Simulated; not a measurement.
# YB4: a trial structure relaxed

Aim: relax YB4 from this start, structure listed in a database for this formula (P4/mbm, No. 127), and see where it ends.

Method: DFT PBE, scalar-relativistic, plane waves, PAW.

**1. The starting structure**

The structure is tetragonal, space group P4/mbm (No. 127). Conventional cell: a = 7.104 Å, b = 7.104 Å, c = 4.019 Å, α = 90.00°, β = 90.00°, γ = 90.00°. Y (site symmetry m2m) has 18 B at 2.73 to 3.07 Å as nearest neighbours. Around B (site symmetry m) lie 5 B at 1.72 to 1.81 Å. B (site symmetry 4) is surrounded by 5 B at 1.63 to 1.75 Å. B (site symmetry m2m) is surrounded by 3 B at 1.72 to 1.75 Å.

Coordinates:

```cif
data_structure
_symmetry_space_group_name_H-M 'P4/mbm'
_symmetry_Int_Tables_number 127
_cell_length_a 7.1041
_cell_length_b 7.1041
_cell_length_c 4.0190
_cell_angle_alpha 90.000
_cell_angle_beta 90.000
_cell_angle_gamma 90.000
_cell_volume 202.83
loop_
_atom_site_label
_atom_site_type_symbol
_atom_site_symmetry_multiplicity
_atom_site_Wyckoff_symbol
_atom_site_fract_x
_atom_site_fract_y
_atom_site_fract_z
_atom_site_occupancy
Y1 Y 4 g 0.68230 0.18230 0.00000 1
B1 B 8 j 0.46170 0.32422 0.50000 1
B2 B 4 e 0.00000 0.00000 0.20303 1
B3 B 4 h 0.08717 0.58717 0.50000 1
```

**2. Probe: one point at the start**

input.yaml reads:

```yaml
crystal:
  lattice:
    - [7.10411839, 0.0, 0.0]
    - [0.0, 7.10411839, 0.0]
    - [0.0, 0.0, 4.0189614]
  atoms:
    - { symbol: "Y", position: [0.68229517, 0.18229517, 0.0] }
    - { symbol: "Y", position: [0.81770483, 0.68229517, 0.0] }
    - { symbol: "Y", position: [0.18229517, 0.31770483, 0.0] }
    - { symbol: "Y", position: [0.31770483, 0.81770483, 0.0] }
    - { symbol: B, position: [0.46169713, 0.32422319, 0.5] }
    - { symbol: B, position: [0.53830287, 0.67577681, 0.5] }
    - { symbol: B, position: [0.32422319, 0.53830287, 0.5] }
    - { symbol: B, position: [0.67577681, 0.46169713, 0.5] }
    - { symbol: B, position: [0.0, 0.0, 0.20303487] }
    - { symbol: B, position: [0.5, 0.5, 0.79696513] }
    - { symbol: B, position: [0.0, 0.0, 0.79696513] }
    - { symbol: B, position: [0.5, 0.5, 0.20303487] }
    - { symbol: B, position: [0.08716979, 0.58716979, 0.5] }
    - { symbol: B, position: [0.41283021, 0.08716979, 0.5] }
    - { symbol: B, position: [0.58716979, 0.91283021, 0.5] }
    - { symbol: B, position: [0.91283021, 0.41283021, 0.5] }
    - { symbol: B, position: [0.17577681, 0.03830287, 0.5] }
    - { symbol: B, position: [0.96169713, 0.17577681, 0.5] }
    - { symbol: B, position: [0.03830287, 0.82422319, 0.5] }
    - { symbol: B, position: [0.82422319, 0.96169713, 0.5] }
basis:
  ecutwfc: 420
kpoints:
  mp_grid: { grid: [4, 4, 4] }
hamiltonian:
  xc: pbe
scf:
  occupations: { method: gaussian, width: 0.1 }
  lower_state_search: "off"
output:
  forces: true
  stress: true
  eigenvalues: true
```

Run with:

```sh
$ dft run input.yaml --threads 1 --pin off --max-ram 2560MiB --backend cpu --events-out ev --progress --plain --runs-dir out
```

The program printed, cut to the lines that bear on the results:

```text
[...]
SCF converged after 6 iterations
Free energy (F): -17901.347237 eV
[...]
E sigma→0 (E₀):  -17901.342187 eV
Entropy (-TS):   -0.010100 eV (-0.505 meV/atom)
Fermi energy:    12.143818 eV
[...]
--- Forces (eV/Å), atoms counted from 1 ---
  atom   1  Y     -0.04012009    -0.04012009     0.00000000
  atom   2  Y      0.04012009    -0.04012009     0.00000000
  atom   3  Y     -0.04012009     0.04012009     0.00000000
  atom   4  Y      0.04012009     0.04012009     0.00000000
  atom   5  B     -0.04270181    -0.08417869     0.00000000
  atom   6  B      0.04270181     0.08417869     0.00000000
  atom   7  B     -0.08417869     0.04270181     0.00000000
  atom   8  B      0.08417869    -0.04270181     0.00000000
[...]
--- Stress (GPa, compression-positive) ---
        0.144516       0.000000       0.000000
        0.000000       0.144516       0.000000
        0.000000       0.000000       0.325130
  P = ⅓ Tr σ = 0.2047 GPa (2.047 kbar)
--- Band table (eV; the first three rows and the last of 18) ---
[...]
```

Wall time 19 s (1 thread of Arm Neoverse V1, shared host); peak memory 0.52 GiB.

The probe gives pressure 0.2 GPa, largest force 0.10 eV/Å, gap on this mesh none (metal). By this gap the next run takes a mesh of 6×6×10.

**3. Relaxing cell and atoms**

input.yaml, as its differences from that of step 2:

```diff
@@ -29,3 +29,3 @@
 kpoints:
-  mp_grid: { grid: [4, 4, 4] }
+  mp_grid: { grid: [6, 6, 10] }
 hamiltonian:
@@ -34,3 +34,2 @@
   occupations: { method: gaussian, width: 0.1 }
-  lower_state_search: "off"
 output:
@@ -39 +38,6 @@
   eigenvalues: true
+relax:
+  adjacent_minimum: "off"
+  f_tol: 0.01
+  max_steps: 80
+  cell: { stress_tol: 0.05 }
```

Run with:

```sh
$ dft run input.yaml --threads 1 --pin off --max-ram 2560MiB --backend cpu --events-out ev --progress --plain --runs-dir out
```

The program printed:

```text
Warning: RAYON_NUM_THREADS=1 ignored (pool sized by the plan → 1); use --threads N
Engine: dft, aarch64-unknown-linux-gnu
Pseudopotentials: kind: paw
Pseudopotential: Y, paw, valence charge 11, recommended cutoff 420 eV (normal), Y.paw
Pseudopotential: B, paw, valence charge 3, recommended cutoff 420 eV (normal), B.paw
Functional definition: PBE
  parameter kappa = 0.804
  parameter beta = 0.06672455060314922
  exchange = pbe_x(kappa = kappa, mu = beta*pi^2/3)
  correlation = pbe_c(beta = beta)
Crystal: 20 atoms, lattice volume = 202.831 Å³
Basis set: ecut = 420 eV, 3969 PW (Γ), exchange–correlation on 96×96×54 points (8 copies of the dense FFT grid, shifted against one another)
Bands: 66, of which v1, the nominal top of the filled ones, is band 46 counted from 1 (45 counted from 0)
Symmetry: 16 space group operations
Space group: P4/mbm (ITA 127), of the structure as read, at distance tolerance 5.9e-5 Å
k-points: 60 of 360
Non-local potential: Y, projectors of the file, l = 0: 3, l = 1: 2, l = 2: 2, l = 3: 1
Non-local potential: B, projectors of the file, l = 0: 2, l = 1: 2, l = 2: 1
PAW form: soft (Blöchl's): semilocal exchange-correlation on the pseudo side does not see the compensation charge
PAW one-centre angular grid: Y, 590 points (default); XC on 64 Gauss nodes
PAW one-centre angular grid: B, 110 points (default); XC on 64 Gauss nodes
Initial density: superposition of atomic densities (neutral atoms: chi_scale 0, normalization atom), corrected by the library's trained network
Initial wavefunctions: pseudopotential atomic-orbital guess
Functional: x = pbe(κ = 0.804, μ = 0.2195149727645171), c = pbe(β = 0.06672455060314922)
SCF iter   1: F=—  HF=-17901.328408 eV  |F-HF|=—  |Δ(HF+E_count)|=         —  Δρ=3.47e-3  dr2=2.91e-2  ethr=1.77e-3  ⟨swp⟩=5.7  Hψ=16913  notcnv=0  defer=140
preconditioner: auto → Kerker (q_TF=auto, 2.391 Å⁻¹)  [metal: Δε(μ)=0.016 eV  Ē_g=14.235 eV  σ=0.100 eV  W_gap=0.09  n_scr=46 (ndim 8)  ℏωp=23.9 eV  f_vac=0.000  D(μ)=2.49/eV (n_scr^D=8)]
SCF iter   2: F=—  HF=-17901.323325 eV  |F-HF|=—  |Δ(HF+E_count)|=   5.08e-3  Δρ=2.04e-3  dr2=1.15e-2  ethr=3.16e-5  ⟨swp⟩=2.5  Hψ=6402  notcnv=0  defer=171
SCF iter   3: F=—  HF=-17901.321445 eV  |F-HF|=—  |Δ(HF+E_count)|=   1.88e-3  Δρ=3.77e-4  dr2=6.94e-4  ethr=1.26e-5  ⟨swp⟩=2.0  Hψ=4498  notcnv=0  defer=171
SCF iter   4: F=—  HF=-17901.321287 eV  |F-HF|=—  |Δ(HF+E_count)|=   1.59e-4  Δρ=1.08e-4  dr2=4.00e-5  ethr=7.54e-7  ⟨swp⟩=2.0  Hψ=5147  notcnv=0  defer=171
SCF iter   5: F=—  HF=-17901.321272 eV  |F-HF|=—  |Δ(HF+E_count)|=   1.44e-5  Δρ=3.22e-5  dr2=2.00e-6  ethr=4.35e-8  ⟨swp⟩=2.3  Hψ=5259  notcnv=0  defer=171
SCF iter   6: F=-17901.321272 eV  HF=-17901.321272 eV  |F-HF|=1.21e-8  |Δ(HF+E_count)|=   1.02e-8  Δρ=6.91e-6  dr2=9.22e-8  ethr=1.09e-10  ⟨swp⟩=10.3  Hψ=21353  notcnv=0
SCF 1 converged in 6 iterations: F = -17901.321272 eV  dr2 = 9.22e-8
relax step   1: F+E_penalty+E_count = -17901.32127241 eV  Δ(F+E_penalty+E_count) = +0.000e0 eV  max|allowed force component| = 8.742e-2 eV/Å  Δτ_max = 0.0000 Å  P = +0.152 GPa  Ω = 202.831 Å³  (6 SCF iters, dr2 threshold 1.00e-7 eV, accepted)
Crystal: 20 atoms, lattice volume = 202.850 Å³
Initial density: handed on by an earlier stage of this run
Initial wavefunctions: those handed on with the density
iter 1 solved again at ethr=2.77e-7 eV; its pass at ethr=3.10e-3 eV (dr2=2.55e-4 eV) is discarded
SCF iter   1: F=—  HF=-17901.322204 eV  |F-HF|=—  |Δ(HF+E_count)|=         —  Δρ=3.01e-4  dr2=2.65e-4  ethr=2.77e-7  ⟨swp⟩=3.0  Hψ=14878  notcnv=0
preconditioner: auto → Kerker (q_TF=auto, 2.391 Å⁻¹)  [metal: Δε(μ)=0.063 eV  Ē_g=14.246 eV  σ=0.100 eV  W_gap=0.33  n_scr=46 (ndim 8)  ℏωp=23.9 eV  f_vac=0.000  D(μ)=2.53/eV (n_scr^D=8)]
SCF iter   2: F=—  HF=-17901.322137 eV  |F-HF|=—  |Δ(HF+E_count)|=   6.71e-5  Δρ=1.68e-4  dr2=8.76e-5  ethr=2.77e-7  ⟨swp⟩=1.0  Hψ=3960  notcnv=0
SCF iter   3: F=—  HF=-17901.322105 eV  |F-HF|=—  |Δ(HF+E_count)|=   3.18e-5  Δρ=2.52e-5  dr2=3.64e-6  ethr=9.52e-8  ⟨swp⟩=2.0  Hψ=5737  notcnv=0
SCF iter   4: F=-17901.322104 eV  HF=-17901.322104 eV  |F-HF|=1.65e-7  |Δ(HF+E_count)|=   1.01e-6  Δρ=7.17e-6  dr2=2.54e-7  ethr=5.19e-10  ⟨swp⟩=8.4  Hψ=18322  notcnv=0
SCF 2 converged in 4 iterations: F = -17901.322104 eV  dr2 = 2.54e-7
relax step   2: F+E_penalty+E_count = -17901.32210352 eV  Δ(F+E_penalty+E_count) = -8.311e-4 eV  max|allowed force component| = 5.343e-2 eV/Å  Δτ_max = 0.0033 Å  P = +0.102 GPa  Ω = 202.850 Å³  energy of the carried Pulay correction = -2.790e-5 eV  (4 SCF iters, dr2 threshold 4.78e-7 eV, accepted)
Crystal: 20 atoms, lattice volume = 202.879 Å³
iter 1 solved again at ethr=8.61e-7 eV; its pass at ethr=3.10e-3 eV (dr2=7.92e-4 eV) is discarded
SCF iter   1: F=—  HF=-17901.322675 eV  |F-HF|=—  |Δ(HF+E_count)|=         —  Δρ=3.77e-4  dr2=7.74e-4  ethr=8.61e-7  ⟨swp⟩=1.6  Hψ=11806  notcnv=0
preconditioner: auto → Kerker (q_TF=auto, 2.391 Å⁻¹)  [metal: Δε(μ)=0.054 eV  Ē_g=14.242 eV  σ=0.100 eV  W_gap=0.29  n_scr=46 (ndim 8)  ℏωp=23.9 eV  f_vac=0.000  D(μ)=2.54/eV (n_scr^D=8)]
SCF iter   2: F=—  HF=-17901.322529 eV  |F-HF|=—  |Δ(HF+E_count)|=   1.46e-4  Δρ=1.88e-4  dr2=2.15e-4  ethr=8.41e-7  ⟨swp⟩=1.0  Hψ=3961  notcnv=0
SCF iter   3: F=—  HF=-17901.322474 eV  |F-HF|=—  |Δ(HF+E_count)|=   5.51e-5  Δρ=2.50e-5  dr2=3.02e-6  ethr=2.33e-7  ⟨swp⟩=2.0  Hψ=5229  notcnv=0
SCF iter   4: F=—  HF=-17901.322467 eV  |F-HF|=—  |Δ(HF+E_count)|=   6.95e-6  Δρ=7.49e-6  dr2=2.97e-7  ethr=3.28e-9  ⟨swp⟩=2.3  Hψ=5526  notcnv=0
SCF iter   5: F=-17901.322467 eV  HF=-17901.322467 eV  |F-HF|=1.51e-9  |Δ(HF+E_count)|=   7.90e-8  Δρ=1.56e-6  dr2=6.30e-9  ethr=1.94e-10  ⟨swp⟩=7.9  Hψ=16957  notcnv=0
SCF 3 converged in 5 iterations: F = -17901.322467 eV  dr2 = 6.30e-9
relax step   3: F+E_penalty+E_count = -17901.32246736 eV  Δ(F+E_penalty+E_count) = -3.638e-4 eV  max|allowed force component| = 4.604e-3 eV/Å  Δτ_max = 0.0029 Å  P = +0.039 GPa  Ω = 202.879 Å³  energy of the carried Pulay correction = -6.855e-5 eV  (5 SCF iters, dr2 threshold 1.78e-7 eV, accepted)
Initial wavefunctions: pseudopotential atomic-orbital guess (no wavefunctions were taken with the density)
iter 1 solved again at ethr=6.13e-8 eV; its pass at ethr=3.10e-3 eV (dr2=5.64e-5 eV) is discarded
SCF iter   1: F=—  HF=-17901.322525 eV  |F-HF|=—  |Δ(HF+E_count)|=         —  Δρ=3.35e-6  dr2=7.66e-9  ethr=6.13e-8  ⟨swp⟩=3.4  Hψ=27922  notcnv=0
eigensolver tolerance schedule: the retry pair's looser diagonalisation over-reported the residual by 7371.28 of it (diagonalisation noise at 0.17 of the residual, at the tolerance the schedule requests for it); recorded, not acted on — ethr = c·dr2/N_el stays at c = 1.0e-1
preconditioner: auto → Kerker (q_TF=auto, 2.391 Å⁻¹)  [metal: Δε(μ)=0.057 eV  Ē_g=14.243 eV  σ=0.100 eV  W_gap=0.30  n_scr=46 (ndim 8)  ℏωp=23.9 eV  f_vac=0.000  D(μ)=2.54/eV (n_scr^D=8)]
SCF iter   2: F=—  HF=-17901.322519 eV  |F-HF|=—  |Δ(HF+E_count)|=   6.45e-6  Δρ=1.88e-6  dr2=3.45e-9  ethr=8.32e-12  ⟨swp⟩=3.0  Hψ=7156  notcnv=0
SCF iter   3: F=—  HF=-17901.322519 eV  |F-HF|=—  |Δ(HF+E_count)|=   1.30e-8  Δρ=4.58e-7  dr2=5.98e-10  ethr=3.75e-12  ⟨swp⟩=2.6  Hψ=5683  notcnv=0
SCF iter   4: F=-17901.322519 eV  HF=-17901.322519 eV  |F-HF|=1.06e-10  |Δ(HF+E_count)|=  2.15e-10  Δρ=3.13e-7  dr2=1.13e-10  ethr=1.00e-12  ⟨swp⟩=7.5  Hψ=14067  notcnv=0
SCF 4 converged in 4 iterations: F = -17901.322519 eV  dr2 = 1.13e-10
relax step   4: F+E_penalty+E_count = -17901.32251858 eV  Δ(F+E_penalty+E_count) = -5.122e-5 eV  max|allowed force component| = 4.596e-3 eV/Å  Δτ_max = 0.0000 Å  P = +0.039 GPa  Ω = 202.879 Å³  stress off target by 3.94e-2 GPa  SCF on the basis re-selected at this cell (its energy is not comparable with the rows above)  (4 SCF iters)
basis re-selected at this cell: Δ(F+E_penalty+E_count) = -5.122e-5 eV, ΔP = -0.000 GPa vs the last step (what re-selecting the basis moved, of the pressure what is left beyond the Pulay correction that the steps carried, after the strain that the cell walked since its last selection, with what the two solves' SCF thresholds leave and, on support functions, any second-order correction that the steps lacked; it is no measure of the basis error at this ecutwfc). This SCF's stress stands 3.94e-2 GPa from its target on what of the cell is left free (relax.cell.stress_tol is 5.00e-2 GPa) and its largest allowed force component is 4.60e-3 eV/Å (relax.f_tol is 1.00e-2 eV/Å): within both
SCF converged after 4 iterations
Free energy (F): -17901.322519 eV
Harris-Foulkes:  -17901.322519 eV  (|F-HF|=1.06e-10)
Internal energy: -17901.309827 eV  (E = F + TS)
E sigma→0 (E₀):  -17901.316173 eV
Entropy (-TS):   -0.012692 eV (-0.635 meV/atom)
Fermi energy:    12.032949 eV
--- Per-component energies (eV) ---
  E_band       = -132.014459
  E_kinetic    = 2027.856701
  E_local      = -2278.653851  (includes V_loc(G=0)·N_el)
  E_nonlocal   = 380.203337
  E_hartree    = 709.666131
  E_xc         = -1221.491798
  E_vxc        = -1425.303471  (∫ρ·V_xc dr)
  E_paw        = -12559.147381  (= ΣΔE_a)
  E_vpaw       = -255.449639  (= ΣTr[D̂ρ^β])
  E_aug_tail   = -0.000031  (compensation charges beyond the density's cutoff)
  E_ewald      = -4959.742935
  E_smearing   = -0.012692  (= −TS)
  E_closure    = -0.000000  (closes the sum)
  Σ components = -17901.322519   (vs F -17901.322519, Δ=0.00e0)
--- Forces (eV/Å), atoms counted from 1 ---
  atom   1  Y      0.00289526     0.00289526     0.00000000
  atom   2  Y     -0.00289526     0.00289526     0.00000000
  atom   3  Y      0.00289526    -0.00289526     0.00000000
  atom   4  Y     -0.00289526    -0.00289526     0.00000000
  atom   5  B      0.00459563    -0.00182942     0.00000000
  atom   6  B     -0.00459563     0.00182942     0.00000000
  atom   7  B     -0.00182942    -0.00459563     0.00000000
  atom   8  B      0.00182942     0.00459563     0.00000000
  atom   9  B      0.00000000     0.00000000    -0.00404511
  atom  10  B      0.00000000     0.00000000     0.00404511
  atom  11  B     -0.00000000     0.00000000     0.00404511
  atom  12  B      0.00000000     0.00000000    -0.00404511
  atom  13  B      0.00226852     0.00226852     0.00000000
  atom  14  B     -0.00226852     0.00226852     0.00000000
  atom  15  B      0.00226852    -0.00226852     0.00000000
  atom  16  B     -0.00226852    -0.00226852     0.00000000
  atom  17  B      0.00182942    -0.00459563     0.00000000
  atom  18  B      0.00459563     0.00182942     0.00000000
  atom  19  B     -0.00459563    -0.00182942     0.00000000
  atom  20  B     -0.00182942     0.00459563     0.00000000
  max |Σ_I F_I| component: 1.99e-17 eV/Å
--- Stress (GPa, compression-positive) ---
        0.038606       0.000000       0.000000
        0.000000       0.038606       0.000000
        0.000000       0.000000       0.039447
  P = ⅓ Tr σ = 0.0389 GPa (0.389 kbar)
--- Band table (eV; the first three rows and the last of 60) ---
  k-point 0: bands = ["-30.4845", "-30.4578", "-30.4578", "-30.4485", "-10.8492", "-10.7118", "-10.7118", "-10.6827", "-10.5687", "-10.5074", "-10.5074", "-10.4847", "-10.4718", "-10.4265", "-10.3561", "-10.3561", "-3.3772", "-2.8612", "1.7929", "1.7929", "2.0343", "2.5882", "3.2162", "3.2162", "4.4610", "4.6873", "5.0696", "5.1025", "5.8560", "6.5353", "6.5353", "7.7694", "8.0281", "8.0281", "8.1380", "8.1819", "8.1819", "8.2103", "8.9871", "9.4856", "9.5048", "9.5220", "9.5220", "10.8643", "10.8643", "11.1071", "11.5495", "13.6498", "13.6498", "14.0497", "14.8350", "14.8350", "14.9433", "15.0700", "15.2620", "15.2620", "15.5767", "15.9866", "16.0160", "16.1749", "16.1749", "16.2380", "16.5264", "16.5264", "16.6895", "16.8096"]
  k-point 1: bands = ["-30.4839", "-30.4572", "-30.4572", "-30.4479", "-10.8444", "-10.7088", "-10.7088", "-10.6795", "-10.5882", "-10.5229", "-10.5229", "-10.4992", "-10.4698", "-10.4246", "-10.3545", "-10.3545", "-3.3246", "-2.8592", "1.8608", "1.8608", "2.0826", "2.5695", "3.2119", "3.2119", "3.6937", "3.9687", "5.8822", "5.9237", "5.9427", "6.5632", "6.5632", "7.7750", "7.9486", "7.9486", "8.1366", "8.1407", "8.1407", "8.1724", "8.9955", "9.0992", "9.0992", "9.4091", "9.5761", "10.4985", "11.2883", "11.2883", "12.1873", "13.8753", "13.8753", "13.9320", "14.1718", "14.1718", "14.9453", "14.9489", "15.2996", "15.4306", "15.4306", "15.8461", "16.0663", "16.4906", "16.5616", "16.5616", "16.8670", "16.8670", "16.8873", "17.1756"]
  k-point 2: bands = ["-30.4823", "-30.4557", "-30.4557", "-30.4464", "-10.8318", "-10.7009", "-10.7009", "-10.6712", "-10.6384", "-10.5631", "-10.5631", "-10.5368", "-10.4647", "-10.4194", "-10.3503", "-10.3503", "-3.1806", "-2.8538", "2.0378", "2.0378", "2.1824", "2.5154", "2.8392", "3.2178", "3.2178", "3.2425", "6.1212", "6.6381", "6.6381", "6.7954", "6.9959", "7.7098", "7.7098", "7.7647", "7.8706", "7.8706", "8.0793", "8.2235", "8.6408", "8.6408", "9.0237", "9.2905", "9.7593", "9.8273", "11.9872", "11.9872", "13.0189", "13.2340", "13.2560", "13.2560", "14.3520", "14.4580", "14.4580", "15.4743", "15.5062", "15.6451", "15.6451", "15.8423", "16.1802", "16.8030", "16.8372", "16.9531", "16.9531", "17.0887", "17.5565", "17.5565"]
  k-point 59: bands = ["-30.4601", "-30.4601", "-30.4517", "-30.4517", "-10.6936", "-10.6936", "-10.6731", "-10.6731", "-10.6712", "-10.6712", "-10.6098", "-10.6098", "-10.5286", "-10.5286", "-10.3689", "-10.3689", "-2.7920", "-2.7920", "1.7876", "1.7876", "1.7901", "1.7901", "3.4992", "3.4992", "4.1986", "4.1986", "5.1195", "5.1195", "5.9291", "5.9291", "6.5645", "6.5645", "7.3918", "7.3918", "8.3326", "8.3326", "9.0935", "9.0935", "9.2233", "9.2233", "9.6650", "9.6650", "10.3139", "10.3139", "10.3712", "10.3712", "14.9385", "14.9385", "15.0398", "15.0398", "15.2096", "15.2096", "15.3199", "15.3199", "15.6097", "15.6097", "16.2028", "16.2028", "16.4766", "16.4766", "16.6132", "16.6132", "16.7017", "16.7017", "16.7116", "16.7116"]
--- Relaxed structure (3 steps of the walk, 3 accepted, 1 SCFs on fresh bases) ---
  F+E_penalty+E_count = -17901.32251858 eV   max|allowed force component| = 4.596e-3 eV/Å   (the final SCF, on the basis selected at the relaxed cell)
  cell:  # Å, volume = 202.8790 Å³
    - [7.103245678616783, 2.1831180168271928e-35, 0.0]
    - [2.1831180168271928e-35, 7.103245678616783, 0.0]
    - [0.0, 0.0, 4.0209004309894745]
  atoms:
    - { symbol: Y, position: [0.6823364242746333, 0.1823364242746332, -1.6860733168610184e-22] }
    - { symbol: Y, position: [0.8176635757253667, 0.6823364242746333, -1.6860733168610184e-22] }
    - { symbol: Y, position: [0.1823364242746332, 0.31766357572536685, -1.6860733168610184e-22] }
    - { symbol: Y, position: [0.31766357572536685, 0.8176635757253667, -1.6860733168610184e-22] }
    - { symbol: B, position: [0.461401837154419, 0.32388974394736586, 0.49999999999999994] }
    - { symbol: B, position: [0.5385981628455809, 0.676110256052634, 0.49999999999999994] }
    - { symbol: B, position: [0.32388974394736586, 0.5385981628455809, 0.49999999999999994] }
    - { symbol: B, position: [0.676110256052634, 0.461401837154419, 0.49999999999999994] }
    - { symbol: B, position: [2.289240085043493e-21, -1.4498520538608687e-20, 0.203075953179847] }
    - { symbol: B, position: [0.5, 0.5, 0.7969240468201528] }
    - { symbol: B, position: [2.289240085043493e-21, -1.4498520538608687e-20, 0.7969240468201528] }
    - { symbol: B, position: [0.5, 0.5, 0.203075953179847] }
    - { symbol: B, position: [0.08700894409771832, 0.5870089440977183, 0.49999999999999994] }
    - { symbol: B, position: [0.41299105590228163, 0.08700894409771832, 0.49999999999999994] }
    - { symbol: B, position: [0.5870089440977183, 0.9129910559022815, 0.49999999999999994] }
    - { symbol: B, position: [0.9129910559022815, 0.41299105590228163, 0.49999999999999994] }
    - { symbol: B, position: [0.17611025605263403, 0.03859816284558096, 0.49999999999999994] }
    - { symbol: B, position: [0.961401837154419, 0.17611025605263403, 0.49999999999999994] }
    - { symbol: B, position: [0.03859816284558096, 0.823889743947366, 0.49999999999999994] }
    - { symbol: B, position: [0.823889743947366, 0.961401837154419, 0.49999999999999994] }
```

Run time: 4.7 min. Hardware: 1 thread of Arm Neoverse V1, shared host; peak memory 0.79 GiB.

Step by step:

```csv
step,energy from step 1 (eV/cell),largest force component (eV/Å),pressure (GPa),volume (Å³)
1,0.0000,0.0874,0.15,202.83
2,-0.0008,0.0534,0.10,202.85
3,-0.0012,0.0046,0.04,202.88
4,-0.0012,0.0046,0.04,202.88
```

Step 1 is the start. Step 4 repeats the geometry before it on a plane-wave basis chosen anew for that cell, so its energy need not be comparable with the rows above.

|  | before | after | change |
| --- | --- | --- | --- |
| a (Å) | 7.104 | 7.103 | 0.0 % |
| b (Å) | 7.104 | 7.103 | 0.0 % |
| c (Å) | 4.019 | 4.021 | 0.0 % |
| volume (Å³/atom) | 10.14 | 10.14 | 0.0 % |
| shortest distance (Å) | 1.632 | 1.633 | +0.1 % |
| space group (0.01 Å) | P4/mbm | P4/mbm | same |

Forces and stress were held to the start's 16 operations: a distortion of lower symmetry was not tested.

(Continued in part 2 of 2.)
